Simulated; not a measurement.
# TaRu: the cost of one run

Computed with an electronic-structure code (DFT PBEsol, scalar-relativistic, plane waves, PAW, unless a step's input says otherwise).

3 further runs of the same task are left out: 3 set aside as unsound or not needed.

### Step 1. The starting structure

The structure is tetragonal, space group P4/mmm (No. 123). Conventional cell: a = 3.028 Å, b = 3.028 Å, c = 3.382 Å, α = 90.00°, β = 90.00°, γ = 90.00°. Ta (site symmetry 4/mmm) has 8 Ru at 2.73 Å and 4 Ta at 3.03 Å as nearest neighbours. Ru (site symmetry 4/mmm) is surrounded by 8 Ta at 2.73 Å and 4 Ru at 3.03 Å.

As a file:

```
Ta Ru
1.0
     3.02808    0.00000    0.00000
     0.00000    3.02808    0.00000
     0.00000    0.00000    3.38157
Ta Ru
1 1
Direct
  0.50000 0.50000 0.50000
  0.00000 0.00000 0.00000
```

This cell was relaxed beforehand with the same method: volume 15.50 Å³/atom, gap on the mesh none (metal).

### Step 2. Relaxing at 2 GPa

What is minimised here is the enthalpy; the energy can go up as the cell is squeezed.

Input file input.yaml:

```yaml
crystal:
  lattice:
    - [3.0280813934, 0.0, 0.0]
    - [0.0, 3.0280813934, 0.0]
    - [0.0, 0.0, 3.3815681471]
  atoms:
    - { symbol: Ta, position: [0.5, 0.5, 0.5] }
    - { symbol: Ru, position: [0.0, 0.0, 0.0] }
basis:
  ecutwfc: 420
kpoints:
  mp_grid: { grid: [14, 14, 12] }
hamiltonian:
  xc: pbesol
scf:
  occupations: { method: fermi_dirac, width: 0.15 }
output:
  forces: true
  stress: true
  eigenvalues: true
  write_density: true
  write_potential: true
  elf: true
  volumetric_format: npy
relax:
  adjacent_minimum: "off"
  f_tol: 0.001
  max_steps: 60
  cell: { stress_tol: 0.02, p_target: 2.0 }
```

Launch:

```console
$ dft run input.yaml --threads 1 --pin off --max-ram 3072MiB --backend cpu --events-out ev --progress --plain --runs-dir out
```

Q: Estimate wall time and peak memory on 1 thread of AMD EPYC 7R43 (Zen 3), shared host.

About 53 s, with a peak of 0.5 GiB.
